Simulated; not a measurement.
# InBi: energies, forces and stress near the listed structure, part 2 of 2

A set of self-consistent runs on InBi under further strains and shifts, swapped elements, distortions that keep the symmetry, to map its energy surface near the listed cell.

DFT PBEsol, scalar-relativistic, plane waves, PAW.

### Step 5. A change within the space group

The COD entry's cell or inner coordinates are ideal or old and differ from later refinements, so a difference from it is no clean test against experiment.

Against the listed cell: strain xx, yy, zz, yz, xz, xy = +4.4, +4.4, +5.9, +0.0, +0.0, +0.0 %; atoms moved by 0.03 Å root mean square, at most 0.04 Å.

input.yaml reads:

```yaml
crystal:
  lattice:
    - [5.18957472, 0.0, 0.0]
    - [0.0, 5.18957472, 0.0]
    - [0.0, 0.0, 5.1138108]
  atoms:
    - { symbol: In, position: [0.0, 0.0, 0.0] }
    - { symbol: In, position: [0.5, 0.5, 0.0] }
    - { symbol: Bi, position: [0.0, 0.5, 0.3942839352] }
    - { symbol: Bi, position: [0.5, 0.0, 0.6057160648] }
basis:
  ecutwfc: 420
kpoints:
  mp_grid: { grid: [8, 8, 10] }
hamiltonian:
  xc: pbesol
scf:
  occupations: { method: gaussian, width: 0.1 }
output:
  forces: true
  stress: true
  eigenvalues: true
```

On the command line:

```bash
> dft run input.yaml --threads 1 --pin off --max-ram 1331MiB --backend cpu --events-out ev --progress --plain --runs-dir out
```

Output:

```text
Warning: RAYON_NUM_THREADS=1 ignored (pool sized by the plan → 1); use --threads N
Engine: dft, x86_64-unknown-linux-gnu
Pseudopotentials: kind: paw
Pseudopotential: In, paw, valence charge 13, recommended cutoff 420 eV (normal), In.paw
Pseudopotential: Bi, paw, valence charge 15, recommended cutoff 420 eV (normal), Bi.paw
Functional definition: PBEsol
  exchange = pbesol_x
  correlation = pbesol_c
Crystal: 4 atoms, lattice volume = 137.724 Å³
Basis set: ecut = 420 eV, 2697 PW (Γ), exchange–correlation on 72×72×72 points (8 copies of the dense FFT grid, shifted against one another)
Bands: 34, of which v1, the nominal top of the filled ones, is band 28 counted from 1 (27 counted from 0)
Symmetry: 16 space group operations
Space group: P4/nmm (ITA 129), of the structure as read, at distance tolerance 5.2e-5 Å
k-points: 90 of 640
Non-local potential: In, projectors of the file, l = 0: 2, l = 1: 2, l = 2: 2, l = 3: 2
Non-local potential: Bi, projectors of the file, l = 0: 2, l = 1: 2, l = 2: 2, l = 3: 2
PAW form: soft (Blöchl's): semilocal exchange-correlation on the pseudo side does not see the compensation charge
PAW frozen core: In, regenerated for the run's functional, and the local potential with it (the file was generated under x = pbe(κ = 0.804, μ = 0.2195149727645171), c = pbe(β = 0.06672455060314922))
PAW frozen core: Bi, regenerated for the run's functional, and the local potential with it (the file was generated under x = pbe(κ = 0.804, μ = 0.2195149727645171), c = pbe(β = 0.06672455060314922))
PAW one-centre angular grid: In, 590 points (default); XC on 64 Gauss nodes
PAW one-centre angular grid: Bi, 590 points (default); XC on 64 Gauss nodes
Initial density: superposition of atomic densities (neutral atoms: chi_scale 0, normalization atom), corrected by the library's trained network
Initial wavefunctions: pseudopotential atomic-orbital guess
Functional: x = pbesol(κ = 0.804, μ = 0.12345679012345678), c = pbesol(β = 0.046)
SCF iter   1: F=—  HF=-35534.465064 eV  |F-HF|=—  |Δ(HF+E_count)|=         —  Δρ=2.03e-3  dr2=6.57e-3  ethr=1.77e-3  ⟨swp⟩=7.3  Hψ=13892  notcnv=0
preconditioner: auto → Kerker (q_TF=auto, 2.348 Å⁻¹)  [metal: Δε(μ)=0.085 eV  Ē_g=16.923 eV  σ=0.100 eV  W_gap=0.40  n_scr=26 (ndim 8)  ℏωp=23.7 eV  f_vac=0.000  D(μ)=1.03/eV (n_scr^D=0)]
SCF iter   2: F=—  HF=-35534.462082 eV  |F-HF|=—  |Δ(HF+E_count)|=   2.98e-3  Δρ=1.00e-3  dr2=1.87e-3  ethr=1.17e-5  ⟨swp⟩=2.4  Hψ=6013  notcnv=0
SCF iter   3: F=—  HF=-35534.461718 eV  |F-HF|=—  |Δ(HF+E_count)|=   3.64e-4  Δρ=2.49e-4  dr2=1.65e-4  ethr=3.34e-6  ⟨swp⟩=2.1  Hψ=5209  notcnv=0
SCF iter   4: F=—  HF=-35534.461689 eV  |F-HF|=—  |Δ(HF+E_count)|=   2.86e-5  Δρ=8.83e-5  dr2=2.63e-5  ethr=2.95e-7  ⟨swp⟩=2.0  Hψ=3646  notcnv=0
SCF iter   5: F=—  HF=-35534.461654 eV  |F-HF|=—  |Δ(HF+E_count)|=   3.48e-5  Δρ=2.51e-5  dr2=1.23e-6  ethr=4.69e-8  ⟨swp⟩=2.0  Hψ=3431  notcnv=0
SCF iter   6: F=-35534.461655 eV  HF=-35534.461655 eV  |F-HF|=7.50e-9  |Δ(HF+E_count)|=   3.22e-7  Δρ=6.82e-6  dr2=9.57e-8  ethr=1.79e-10  ⟨swp⟩=8.1  Hψ=15856  notcnv=0
SCF 1 converged in 6 iterations: F = -35534.461655 eV  dr2 = 9.57e-8
SCF converged after 6 iterations
Free energy (F): -35534.461655 eV
Harris-Foulkes:  -35534.461655 eV  (|F-HF|=7.50e-9)
Internal energy: -35534.456509 eV  (E = F + TS)
E sigma→0 (E₀):  -35534.459082 eV
Entropy (-TS):   -0.005145 eV (-1.286 meV/atom)
Fermi energy:    8.118352 eV
--- Per-component energies (eV) ---
  E_band       = -351.772927
  E_kinetic    = 1081.805145
  E_local      = -5546.315930  (includes V_loc(G=0)·N_el)
  E_nonlocal   = 1857.874085
  E_hartree    = 1955.331065
  E_xc         = -724.661391
  E_vxc        = -483.832038  (∫ρ·V_xc dr)
  E_paw        = -29181.938845  (= ΣΔE_a)
  E_vpaw       = -1171.976305  (= ΣTr[D̂ρ^β])
  E_aug_tail   = -0.000878  (compensation charges beyond the density's cutoff)
  E_ewald      = -4977.201071
  E_core_change = 0.651309  (= ΣΔE_core)
  E_smearing   = -0.005145  (= −TS)
  E_closure    = -0.000000  (closes the sum)
  Σ components = -35534.461655   (vs F -35534.461655, Δ=0.00e0)
--- Forces (eV/Å), atoms counted from 1 ---
  atom   1  In     0.00000000     0.00000000    -0.00000000
  atom   2  In     0.00000000     0.00000000     0.00000000
  atom   3  Bi     0.00000000     0.00000000    -0.25160958
  atom   4  Bi     0.00000000     0.00000000     0.25160958
  max |Σ_I F_I| component: 0.00e0 eV/Å
--- Stress (GPa, compression-positive) ---
       -5.713261       0.000000       0.000000
        0.000000      -5.713261       0.000000
        0.000000       0.000000      -4.824671
  P = ⅓ Tr σ = -5.4171 GPa (-54.171 kbar)
--- Band table (eV; the first three rows and the last of 90) ---
  k-point 0: bands = ["-14.3861", "-14.3738", "-14.3426", "-14.3391", "-14.3391", "-14.3384", "-14.3384", "-14.3335", "-14.3222", "-14.3140", "-6.2165", "-6.2019", "-6.1459", "-6.1354", "-6.1354", "-6.0881", "-6.0881", "-6.0655", "-6.0638", "-6.0010", "-3.3100", "-1.4489", "3.5575", "5.3410", "5.3684", "5.3684", "6.3899", "8.6829", "9.1148", "9.1148", "11.0919", "11.0919", "11.4486", "11.7118"]
  k-point 1: bands = ["-14.3860", "-14.3737", "-14.3426", "-14.3391", "-14.3391", "-14.3384", "-14.3384", "-14.3333", "-14.3220", "-14.3140", "-6.2165", "-6.2015", "-6.1452", "-6.1362", "-6.1362", "-6.0884", "-6.0884", "-6.0656", "-6.0632", "-6.0010", "-3.2776", "-1.4726", "3.3499", "5.3675", "5.4306", "5.4306", "6.7109", "8.5167", "9.0126", "9.0126", "10.9904", "10.9904", "11.1084", "11.9243"]
  k-point 2: bands = ["-14.3859", "-14.3736", "-14.3427", "-14.3391", "-14.3391", "-14.3385", "-14.3385", "-14.3328", "-14.3215", "-14.3141", "-6.2165", "-6.2006", "-6.1433", "-6.1382", "-6.1382", "-6.0892", "-6.0892", "-6.0656", "-6.0618", "-6.0010", "-3.1857", "-1.5435", "2.9325", "5.4408", "5.6143", "5.6143", "7.4196", "8.2122", "8.6801", "8.6801", "10.4747", "10.8946", "10.8946", "12.3203"]
  k-point 89: bands = ["-14.3579", "-14.3579", "-14.3556", "-14.3556", "-14.3404", "-14.3404", "-14.3389", "-14.3389", "-14.3179", "-14.3179", "-6.1863", "-6.1863", "-6.1650", "-6.1650", "-6.1102", "-6.1102", "-6.0826", "-6.0826", "-6.0455", "-6.0455", "-2.0163", "-2.0163", "3.5408", "3.5408", "4.6709", "4.6709", "5.0862", "5.0862", "11.5964", "11.5964", "13.0981", "13.0981", "14.2475", "14.2475"]
```

It took 49 s on 1 thread of an x86-64 CPU, shared host; peak memory 0.59 GiB.

### Step 6. All points side by side

The summary covers parts 1 to 2.

```
step                                         case  energy (meV/atom)  pressure (GPa)  largest force (eV/Å)  gap on the mesh (eV)
   2                   a change within a subgroup               +0.0            -2.4                  0.51                  0.00
   4  one element swapped, cell strained: Bi → As                n/a            -4.4                  0.76                  0.00
   5              a change within the space group             +51.9*            -5.4                  0.25                  0.00
```

Energies are counted from step 2, with the smearing taken to zero; a star marks another k mesh, which can shift energies by itself, so starred rows don't rank against the others. Other atoms or functionals have another zero of energy (n/a). A gap of 0.00 means none on the mesh at this level.

What this shows: Among the distorted cells of the listed formula and level the largest force, 0.51 eV/Å, acts on Bi4 in step 2. The distorted cells of the listed formula and level show no gap on the mesh. The runs treat Bi without spin-orbit coupling.
